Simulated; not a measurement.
**GeO (triplet): PBE, BLYP, r2SCAN, B97M-V, PBE0, B3LYP over vertical spin and charge gaps, def2-QZVPP**

Aim: run GeO (triplet) with these functionals over vertical spin and charge gaps, and hold them against the top wave-function level at the same points.

Computed with an electronic-structure code, Gaussian basis. Level: def2-QZVPP, all electrons in the functionals.

Plan: PBE, BLYP, r2SCAN, B97M-V, PBE0, B3LYP, at charge 0, triplet; charge 0, singlet; charge 0, quintet; charge 1, doublet; charge 1, quartet.

10 further runs of the same task are left out: 10 set aside as unsound or not needed.

## 1. What is computed

The geometry is a PBE0/def2-TZVP stationary point (not a proven minimum). No spin-orbit coupling is included. The filled d shell of Ge may be among the frozen orbitals whatever the setting's name suggests; the logs give the count.

2 atoms, charge 0, spin multiplicity 3.

Atoms are counted from 1 here; the program's logs count them from 0.

Bond lengths: Ge1–O2 1.850 Å.

Coordinates:

```xyz
2
charge 0, multiplicity 3
Ge    0.0000    0.0000    0.0000
O     0.0000    0.0000    1.8504
```

No dispersion term is added; B97M-V holds VV10 nonlocal correlation. B3LYP takes the VWN-RPA correlation.

The geometry shown and the zero of energy belong to the point charge 0, triplet. The yardstick, RCCSD(T), and other wave-function levels (R restricted, U unrestricted, valence and pair active spaces) come from earlier runs.

## 2. PBE, charge 0, triplet

File in.yaml:

```yaml
crystal:
  periodic: [false, false, false]
  atoms:
    - {symbol: Ge, position_ang: [0.000000, 0.000000, 0.000000]}
    - {symbol: O, position_ang: [0.000000, 0.000000, 1.850446]}
basis:
  gaussian: {orbitals: "def2-QZVPP.json"}
magnetization: {spin_polarized: true, initial_magnetization: 2}
hamiltonian: {xc: {name: PBE}}
output: {orbitals: {seedname: orbitals}}
```

On the command line:

```
$ dft run in.yaml --threads 2 --pin off --events-out ev --progress --plain --max-ram 24576MiB --backend cuda --devices 0, --max-vram 18GiB
```

The log of the run, cut to the lines that bear on the results:

```text
Functional definition: PBE
  name "PBE"
  cite "Perdew, Burke & Ernzerhof, Phys. Rev. Lett. 77, 3865 (1996) doi:10.1103/PhysRevLett.77.3865"
  parent pbe
[...]
679 factors; their error is unknown
[...]
mean field -58553.58991633 eV, -2151.8047403763 hartree, gradient 1.2e-5 eV, S^2 2.006221; 11 other end points of the search recorded, 0 dependent functions left out
reference -58553.58994851 eV, -2151.8047415589 hartree; 21, 19 occupied and 125, 127 virtual orbitals, 679 factors
Total energy: -58553.58994851 eV, -2151.8047415589 hartree
```

It took 15 s on 1 × H100 (card shared with other runs) with 2 threads of AMD EPYC 7R13, shared host; peak host memory 0.76 GiB.

From the report: ⟨S²⟩ of the determinant 2.006 (pure triplet: 2.00).

## 3. PBE, charge 0, singlet

in.yaml, as its differences from that of step 2:

```diff
@@ -7,3 +7,3 @@
   gaussian: {orbitals: "def2-QZVPP.json"}
-magnetization: {spin_polarized: true, initial_magnetization: 2}
+magnetization: {spin_polarized: true, initial_magnetization: 0}
 hamiltonian: {xc: {name: PBE}}
```

The command is unchanged.

The log of the run, cut to the lines that bear on the results:

```text
Functional definition: PBE
  name "PBE"
  cite "Perdew, Burke & Ernzerhof, Phys. Rev. Lett. 77, 3865 (1996) doi:10.1103/PhysRevLett.77.3865"
  parent pbe
[...]
679 factors; their error is unknown
[...]
mean field -58556.44907798 eV, -2151.9098126290 hartree, gradient 7.9e-6 eV, S^2 0.000000; 1 other end points of the search recorded, 0 dependent functions left out
reference -58556.44910657 eV, -2151.9098136796 hartree; 20, 20 occupied and 126, 126 virtual orbitals, 679 factors
Total energy: -58556.44910657 eV, -2151.9098136796 hartree
```

Run time: 5.5 s. Hardware: 1 × H100 (card shared with other runs) with 2 threads of AMD EPYC 7R13, shared host; peak host memory 0.74 GiB.

From the report: ⟨S²⟩ of the determinant 0.000 (pure singlet: 0.00).

From charge 0, triplet: -65.9 kcal/mol.

## 4. PBE, charge 0, quintet

in.yaml, as its differences from that of step 3:

```diff
@@ -7,3 +7,3 @@
   gaussian: {orbitals: "def2-QZVPP.json"}
-magnetization: {spin_polarized: true, initial_magnetization: 0}
+magnetization: {spin_polarized: true, initial_magnetization: 4}
 hamiltonian: {xc: {name: PBE}}
```

The command is unchanged.

The log of the run, cut to the lines that bear on the results:

```text
Functional definition: PBE
  name "PBE"
  cite "Perdew, Burke & Ernzerhof, Phys. Rev. Lett. 77, 3865 (1996) doi:10.1103/PhysRevLett.77.3865"
  parent pbe
[...]
679 factors; their error is unknown
[...]
mean field -58550.02398118 eV, -2151.6736946766 hartree, gradient 2.5e-5 eV, S^2 6.004901; 6 other end points of the search recorded, 0 dependent functions left out
reference -58550.02401459 eV, -2151.6736959045 hartree; 22, 18 occupied and 124, 128 virtual orbitals, 679 factors
Total energy: -58550.02401459 eV, -2151.6736959045 hartree
```

Run time: 8 s. Hardware: 1 × H100 (card shared with other runs) with 2 threads of AMD EPYC 7R13, shared host; peak host memory 0.75 GiB.

From the report: ⟨S²⟩ of the determinant 6.005 (pure quintet: 6.00).

From charge 0, triplet: +82.2 kcal/mol.

## 5. PBE, charge 1, doublet

in.yaml, as its differences from that of step 4:

```diff
@@ -7,3 +7,4 @@
   gaussian: {orbitals: "def2-QZVPP.json"}
-magnetization: {spin_polarized: true, initial_magnetization: 4}
+total_charge: 1
+magnetization: {spin_polarized: true, initial_magnetization: 1}
 hamiltonian: {xc: {name: PBE}}
```

The command is unchanged.

The log of the run, cut to the lines that bear on the results:

```text
Functional definition: PBE
  name "PBE"
  cite "Perdew, Burke & Ernzerhof, Phys. Rev. Lett. 77, 3865 (1996) doi:10.1103/PhysRevLett.77.3865"
  parent pbe
[...]
679 factors; their error is unknown
[...]
mean field -58546.03822559 eV, -2151.5272208603 hartree, gradient 2.3e-5 eV, S^2 0.756230; 6 other end points of the search recorded, 0 dependent functions left out
reference -58546.03825598 eV, -2151.5272219771 hartree; 20, 19 occupied and 126, 127 virtual orbitals, 679 factors
Total energy: -58546.03825598 eV, -2151.5272219771 hartree
```

Wall time 13 s (1 × H100 (card shared with other runs) with 2 threads of AMD EPYC 7R13, shared host); peak host memory 0.75 GiB.

From the report: ⟨S²⟩ of the determinant 0.756 (pure doublet: 0.75).

From charge 0, triplet: +174.1 kcal/mol.

## 6. PBE, charge 1, quartet

in.yaml, as its differences from that of step 5:

```diff
@@ -8,3 +8,3 @@
 total_charge: 1
-magnetization: {spin_polarized: true, initial_magnetization: 1}
+magnetization: {spin_polarized: true, initial_magnetization: 3}
 hamiltonian: {xc: {name: PBE}}
```

The command is unchanged.

The log of the run, cut to the lines that bear on the results:

```text
Functional definition: PBE
  name "PBE"
  cite "Perdew, Burke & Ernzerhof, Phys. Rev. Lett. 77, 3865 (1996) doi:10.1103/PhysRevLett.77.3865"
  parent pbe
[...]
679 factors; their error is unknown
[...]
mean field -58542.28312148 eV, -2151.3892233297 hartree, gradient 2.9e-5 eV, S^2 3.756616; 11 other end points of the search recorded, 0 dependent functions left out
reference -58542.28315831 eV, -2151.3892246833 hartree; 21, 18 occupied and 125, 128 virtual orbitals, 679 factors
Total energy: -58542.28315831 eV, -2151.3892246833 hartree
```

Run time: 4.6 s. Hardware: 1 × H100 (card shared with other runs) with 2 threads of AMD EPYC 7R13, shared host; peak host memory 0.76 GiB.

From the report: ⟨S²⟩ of the determinant 3.757 (pure quartet: 3.75).

From charge 0, triplet: +260.7 kcal/mol.

## 7. BLYP, charge 0, triplet

File in.yaml:

```yaml
crystal:
  periodic: [false, false, false]
  atoms:
    - {symbol: Ge, position_ang: [0.000000, 0.000000, 0.000000]}
    - {symbol: O, position_ang: [0.000000, 0.000000, 1.850446]}
basis:
  gaussian: {orbitals: "def2-QZVPP.json"}
magnetization: {spin_polarized: true, initial_magnetization: 2}
hamiltonian: {xc: {name: BLYP}}
```

The command is unchanged.

The log of the run, cut to the lines that bear on the results:

```text
Functional definition: BLYP
  name "BLYP"
  cite "Becke, Phys. Rev. A 38, 3098 (1988) doi:10.1103/PhysRevA.38.3098"
  cite "Lee, Yang & Parr, Phys. Rev. B 37, 785 (1988) doi:10.1103/PhysRevB.37.785"
[...]
679 factors; their error is unknown
[...]
mean field -58565.96202911 eV, -2152.2594071349 hartree, gradient 5.1e-6 eV, S^2 2.005775; 11 other end points of the search recorded, 0 dependent functions left out
reference -58565.96226959 eV, -2152.2594159724 hartree; 21, 19 occupied and 125, 127 virtual orbitals, 679 factors
Total energy: -58565.96226959 eV, -2152.2594159724 hartree
```

Run time: 8 s. Hardware: 1 × H100 (card shared with other runs) with 2 threads of AMD EPYC 7R13, shared host; peak host memory 0.76 GiB.

From the report: ⟨S²⟩ of the determinant 2.006 (pure triplet: 2.00).

## 8. BLYP, charge 0, singlet

in.yaml, as its differences from that of step 7:

```diff
@@ -7,3 +7,3 @@
   gaussian: {orbitals: "def2-QZVPP.json"}
-magnetization: {spin_polarized: true, initial_magnetization: 2}
+magnetization: {spin_polarized: true, initial_magnetization: 0}
 hamiltonian: {xc: {name: BLYP}}
```

Same command.

The log of the run, cut to the lines that bear on the results:

```text
Functional definition: BLYP
  name "BLYP"
  cite "Becke, Phys. Rev. A 38, 3098 (1988) doi:10.1103/PhysRevA.38.3098"
  cite "Lee, Yang & Parr, Phys. Rev. B 37, 785 (1988) doi:10.1103/PhysRevB.37.785"
[...]
679 factors; their error is unknown
[...]
mean field -58568.88122201 eV, -2152.3666854954 hartree, gradient 9.3e-6 eV, S^2 0.000000; 1 other end points of the search recorded, 0 dependent functions left out
reference -58568.88145437 eV, -2152.3666940345 hartree; 20, 20 occupied and 126, 126 virtual orbitals, 679 factors
Total energy: -58568.88145437 eV, -2152.3666940345 hartree
```

Run time: 4.7 s. Hardware: 1 × H100 (card shared with other runs) with 2 threads of AMD EPYC 7R13, shared host; peak host memory 0.74 GiB.

From the report: ⟨S²⟩ of the determinant 0.000 (pure singlet: 0.00).

From charge 0, triplet: -67.3 kcal/mol.

## 9. BLYP, charge 0, quintet

in.yaml, as its differences from that of step 8:

```diff
@@ -7,3 +7,3 @@
   gaussian: {orbitals: "def2-QZVPP.json"}
-magnetization: {spin_polarized: true, initial_magnetization: 0}
+magnetization: {spin_polarized: true, initial_magnetization: 4}
 hamiltonian: {xc: {name: BLYP}}
```

Launched as before.

The log of the run, cut to the lines that bear on the results:

```text
Functional definition: BLYP
  name "BLYP"
  cite "Becke, Phys. Rev. A 38, 3098 (1988) doi:10.1103/PhysRevA.38.3098"
  cite "Lee, Yang & Parr, Phys. Rev. B 37, 785 (1988) doi:10.1103/PhysRevB.37.785"
[...]
679 factors; their error is unknown
[...]
mean field -58562.14304608 eV, -2152.1190620973 hartree, gradient 3.4e-5 eV, S^2 6.004971; 7 other end points of the search recorded, 0 dependent functions left out
reference -58562.14328252 eV, -2152.1190707860 hartree; 22, 18 occupied and 124, 128 virtual orbitals, 679 factors
Total energy: -58562.14328252 eV, -2152.1190707860 hartree
```

Run time: 5.5 s. Hardware: 1 × H100 (card shared with other runs) with 2 threads of AMD EPYC 7R13, shared host; peak host memory 0.75 GiB.

From the report: ⟨S²⟩ of the determinant 6.005 (pure quintet: 6.00).

From charge 0, triplet: +88.1 kcal/mol.

## 10. BLYP, charge 1, doublet

in.yaml, as its differences from that of step 9:

```diff
@@ -7,3 +7,4 @@
   gaussian: {orbitals: "def2-QZVPP.json"}
-magnetization: {spin_polarized: true, initial_magnetization: 4}
+total_charge: 1
+magnetization: {spin_polarized: true, initial_magnetization: 1}
 hamiltonian: {xc: {name: BLYP}}
```

The command is unchanged.

The log of the run, cut to the lines that bear on the results:

```text
Functional definition: BLYP
  name "BLYP"
  cite "Becke, Phys. Rev. A 38, 3098 (1988) doi:10.1103/PhysRevA.38.3098"
  cite "Lee, Yang & Parr, Phys. Rev. B 37, 785 (1988) doi:10.1103/PhysRevB.37.785"
[...]
679 factors; their error is unknown
[...]
mean field -58558.56198539 eV, -2151.9874605441 hartree, gradient 1.8e-5 eV, S^2 0.756095; 8 other end points of the search recorded, 0 dependent functions left out
reference -58558.56222375 eV, -2151.9874693037 hartree; 20, 19 occupied and 126, 127 virtual orbitals, 679 factors
Total energy: -58558.56222375 eV, -2151.9874693037 hartree
```

Run time: 8.5 s. Hardware: 1 × H100 (card shared with other runs) with 2 threads of AMD EPYC 7R13, shared host; peak host memory 0.76 GiB.

From the report: ⟨S²⟩ of the determinant 0.756 (pure doublet: 0.75).

From charge 0, triplet: +170.6 kcal/mol.

## 11. BLYP, charge 1, quartet

in.yaml, as its differences from that of step 10:

```diff
@@ -8,3 +8,3 @@
 total_charge: 1
-magnetization: {spin_polarized: true, initial_magnetization: 1}
+magnetization: {spin_polarized: true, initial_magnetization: 3}
 hamiltonian: {xc: {name: BLYP}}
```

The command is unchanged.

The log of the run, cut to the lines that bear on the results:

```text
Functional definition: BLYP
  name "BLYP"
  cite "Becke, Phys. Rev. A 38, 3098 (1988) doi:10.1103/PhysRevA.38.3098"
  cite "Lee, Yang & Parr, Phys. Rev. B 37, 785 (1988) doi:10.1103/PhysRevB.37.785"
[...]
679 factors; their error is unknown
[...]
mean field -58554.66673049 eV, -2151.8443125669 hartree, gradient 1.8e-5 eV, S^2 3.756539; 11 other end points of the search recorded, 0 dependent functions left out
reference -58554.66697462 eV, -2151.8443215387 hartree; 21, 18 occupied and 125, 128 virtual orbitals, 679 factors
Total energy: -58554.66697462 eV, -2151.8443215387 hartree
```

It took 7.5 s on 1 × H100 (card shared with other runs) with 2 threads of AMD EPYC 7R13, shared host; peak host memory 0.75 GiB.

From the report: ⟨S²⟩ of the determinant 3.757 (pure quartet: 3.75).

From charge 0, triplet: +260.5 kcal/mol.

## 12. r2SCAN, charge 0, triplet

File in.yaml:

```yaml
crystal:
  periodic: [false, false, false]
  atoms:
    - {symbol: Ge, position_ang: [0.000000, 0.000000, 0.000000]}
    - {symbol: O, position_ang: [0.000000, 0.000000, 1.850446]}
basis:
  gaussian: {orbitals: "def2-QZVPP.json"}
magnetization: {spin_polarized: true, initial_magnetization: 2}
hamiltonian: {xc: {name: r2SCAN}}
```

The command is unchanged.

The log of the run, cut to the lines that bear on the results:

```text
Functional definition: r2SCAN
  name "r2SCAN"
  cite "Furness, Kaplan, Ning, Perdew & Sun, J. Phys. Chem. Lett. 11, 8208 (2020) doi:10.1021/acs.jpclett.0c02405"
  cite "Furness, Kaplan, Ning, Perdew & Sun, J. Phys. Chem. Lett. 11, 9248 (2020) doi:10.1021/acs.jpclett.0c03077"
  parent r2scan
[...]
679 factors; their error is unknown
[...]
mean field -58562.87102038 eV, -2152.1458146594 hartree, gradient 1.2e-5 eV, S^2 2.014431; 10 other end points of the search recorded, 0 dependent functions left out
reference -58562.87103314 eV, -2152.1458151280 hartree; 21, 19 occupied and 125, 127 virtual orbitals, 679 factors
Total energy: -58562.87103314 eV, -2152.1458151280 hartree
```

It took 11 s on 1 × H100 (card shared with other runs) with 2 threads of AMD EPYC 7R13, shared host; peak host memory 0.78 GiB.

From the report: ⟨S²⟩ of the determinant 2.014 (pure triplet: 2.00).

## 13. r2SCAN, charge 0, singlet

in.yaml, as its differences from that of step 12:

```diff
@@ -7,3 +7,3 @@
   gaussian: {orbitals: "def2-QZVPP.json"}
-magnetization: {spin_polarized: true, initial_magnetization: 2}
+magnetization: {spin_polarized: true, initial_magnetization: 0}
 hamiltonian: {xc: {name: r2SCAN}}
```

Same command.

The log of the run, cut to the lines that bear on the results:

```text
Functional definition: r2SCAN
  name "r2SCAN"
  cite "Furness, Kaplan, Ning, Perdew & Sun, J. Phys. Chem. Lett. 11, 8208 (2020) doi:10.1021/acs.jpclett.0c02405"
  cite "Furness, Kaplan, Ning, Perdew & Sun, J. Phys. Chem. Lett. 11, 9248 (2020) doi:10.1021/acs.jpclett.0c03077"
  parent r2scan
[...]
679 factors; their error is unknown
[...]
mean field -58565.28268921 eV, -2152.2344418541 hartree, gradient 1.3e-5 eV, S^2 0.000000; 2 other end points of the search recorded, 0 dependent functions left out
reference -58565.28270140 eV, -2152.2344423019 hartree; 20, 20 occupied and 126, 126 virtual orbitals, 679 factors
Total energy: -58565.28270140 eV, -2152.2344423019 hartree
```

Run time: 7.5 s. Hardware: 1 × H100 (card shared with other runs) with 2 threads of AMD EPYC 7R13, shared host; peak host memory 0.77 GiB.

From the report: ⟨S²⟩ of the determinant 0.000 (pure singlet: 0.00).

From charge 0, triplet: -55.6 kcal/mol.

## 14. r2SCAN, charge 0, quintet

in.yaml, as its differences from that of step 13:

```diff
@@ -7,3 +7,3 @@
   gaussian: {orbitals: "def2-QZVPP.json"}
-magnetization: {spin_polarized: true, initial_magnetization: 0}
+magnetization: {spin_polarized: true, initial_magnetization: 4}
 hamiltonian: {xc: {name: r2SCAN}}
```

Launched as before.

The log of the run, cut to the lines that bear on the results:

```text
Functional definition: r2SCAN
  name "r2SCAN"
  cite "Furness, Kaplan, Ning, Perdew & Sun, J. Phys. Chem. Lett. 11, 8208 (2020) doi:10.1021/acs.jpclett.0c02405"
  cite "Furness, Kaplan, Ning, Perdew & Sun, J. Phys. Chem. Lett. 11, 9248 (2020) doi:10.1021/acs.jpclett.0c03077"
  parent r2scan
[...]
679 factors; their error is unknown
[...]
mean field -58559.54360442 eV, -2152.0235343783 hartree, gradient 3.5e-5 eV, S^2 6.010795; 4 other end points of the search recorded, 0 dependent functions left out
reference -58559.54361760 eV, -2152.0235348627 hartree; 22, 18 occupied and 124, 128 virtual orbitals, 679 factors
Total energy: -58559.54361760 eV, -2152.0235348627 hartree
```

Run time: 4.6 s. Hardware: 1 × H100 (card shared with other runs) with 2 threads of AMD EPYC 7R13, shared host; peak host memory 0.77 GiB.

From the report: ⟨S²⟩ of the determinant 6.011 (pure quintet: 6.00).

From charge 0, triplet: +76.7 kcal/mol.

## 15. r2SCAN, charge 1, doublet

in.yaml, as its differences from that of step 14:

```diff
@@ -7,3 +7,4 @@
   gaussian: {orbitals: "def2-QZVPP.json"}
-magnetization: {spin_polarized: true, initial_magnetization: 4}
+total_charge: 1
+magnetization: {spin_polarized: true, initial_magnetization: 1}
 hamiltonian: {xc: {name: r2SCAN}}
```

Launched as before.

The log of the run, cut to the lines that bear on the results:

```text
Functional definition: r2SCAN
  name "r2SCAN"
  cite "Furness, Kaplan, Ning, Perdew & Sun, J. Phys. Chem. Lett. 11, 8208 (2020) doi:10.1021/acs.jpclett.0c02405"
  cite "Furness, Kaplan, Ning, Perdew & Sun, J. Phys. Chem. Lett. 11, 9248 (2020) doi:10.1021/acs.jpclett.0c03077"
  parent r2scan
[...]
679 factors; their error is unknown
[...]
mean field -58555.10208754 eV, -2151.8603116433 hartree, gradient 1.1e-5 eV, S^2 0.760563; 7 other end points of the search recorded, 0 dependent functions left out
reference -58555.10209872 eV, -2151.8603120542 hartree; 20, 19 occupied and 126, 127 virtual orbitals, 679 factors
Total energy: -58555.10209872 eV, -2151.8603120542 hartree
```

Run time: 14 s. Hardware: 1 × H100 (card shared with other runs) with 2 threads of AMD EPYC 7R13, shared host; peak host memory 0.78 GiB.

From the report: ⟨S²⟩ of the determinant 0.761 (pure doublet: 0.75).

From charge 0, triplet: +179.2 kcal/mol.

## 16. r2SCAN, charge 1, quartet

in.yaml, as its differences from that of step 15:

```diff
@@ -8,3 +8,3 @@
 total_charge: 1
-magnetization: {spin_polarized: true, initial_magnetization: 1}
+magnetization: {spin_polarized: true, initial_magnetization: 3}
 hamiltonian: {xc: {name: r2SCAN}}
```

Launched as before.

The log of the run, cut to the lines that bear on the results:

```text
Functional definition: r2SCAN
  name "r2SCAN"
  cite "Furness, Kaplan, Ning, Perdew & Sun, J. Phys. Chem. Lett. 11, 8208 (2020) doi:10.1021/acs.jpclett.0c02405"
  cite "Furness, Kaplan, Ning, Perdew & Sun, J. Phys. Chem. Lett. 11, 9248 (2020) doi:10.1021/acs.jpclett.0c03077"
  parent r2scan
[...]
679 factors; their error is unknown
[...]
mean field -58551.55567659 eV, -2151.7299834448 hartree, gradient 2.4e-5 eV, S^2 3.766231; 11 other end points of the search recorded, 0 dependent functions left out
reference -58551.55569070 eV, -2151.7299839634 hartree; 21, 18 occupied and 125, 128 virtual orbitals, 679 factors
Total energy: -58551.55569070 eV, -2151.7299839634 hartree
```

Run time: 7 s. Hardware: 1 × H100 (card shared with other runs) with 2 threads of AMD EPYC 7R13, shared host; peak host memory 0.77 GiB.

From the report: ⟨S²⟩ of the determinant 3.766 (pure quartet: 3.75).

From charge 0, triplet: +260.9 kcal/mol.

## 17. B97M-V, charge 0, triplet

File in.yaml:

```yaml
crystal:
  periodic: [false, false, false]
  atoms:
    - {symbol: Ge, position_ang: [0.000000, 0.000000, 0.000000]}
    - {symbol: O, position_ang: [0.000000, 0.000000, 1.850446]}
basis:
  gaussian: {orbitals: "def2-QZVPP.json"}
magnetization: {spin_polarized: true, initial_magnetization: 2}
hamiltonian: {xc: {name: B97M-V}}
```

Launched as before.

The log of the run, cut to the lines that bear on the results:

```text
Functional definition: B97M-V
  name "B97M-V"
  cite "Mardirossian & Head-Gordon, J. Chem. Phys. 142, 074111 (2015) doi:10.1063/1.4907719"
  cite "Becke, J. Chem. Phys. 107, 8554 (1997) doi:10.1063/1.475007"
  cite "Vydrov & Van Voorhis, J. Chem. Phys. 133, 244103 (2010) doi:10.1063/1.3521275"
  # Of w^i u^j: cxij and so on, Table III.
[...]
  gx(w, u) = cx00 + cx01*u + cx02*u^2 + (cx10 + cx11*u)*w
[...]
  gos(w, u) = cos00 + cos01*u + cos03*u^3 + cos10*w + cos32*w^3*u^2
[...]
      + integral(e_c_pw_mod_opposite_spin*gos(b97_w_opposite, b97_u_opposite)) + vv10(b, c)
679 factors; their error is unknown
[...]
mean field -58552.73058810 eV, -2151.7731606463 hartree, gradient 1.3e-5 eV, S^2 2.010459; 12 other end points of the search recorded, 0 dependent functions left out
reference -58552.73063326 eV, -2151.7731623061 hartree; 21, 19 occupied and 125, 127 virtual orbitals, 679 factors
Total energy: -58552.73063326 eV, -2151.7731623061 hartree
```

Wall time 14 s (1 × H100 (card shared with other runs) with 2 threads of AMD EPYC 7R13, shared host); peak host memory 0.8 GiB.

From the report: ⟨S²⟩ of the determinant 2.010 (pure triplet: 2.00).

(Continued in part 2 of 2.)
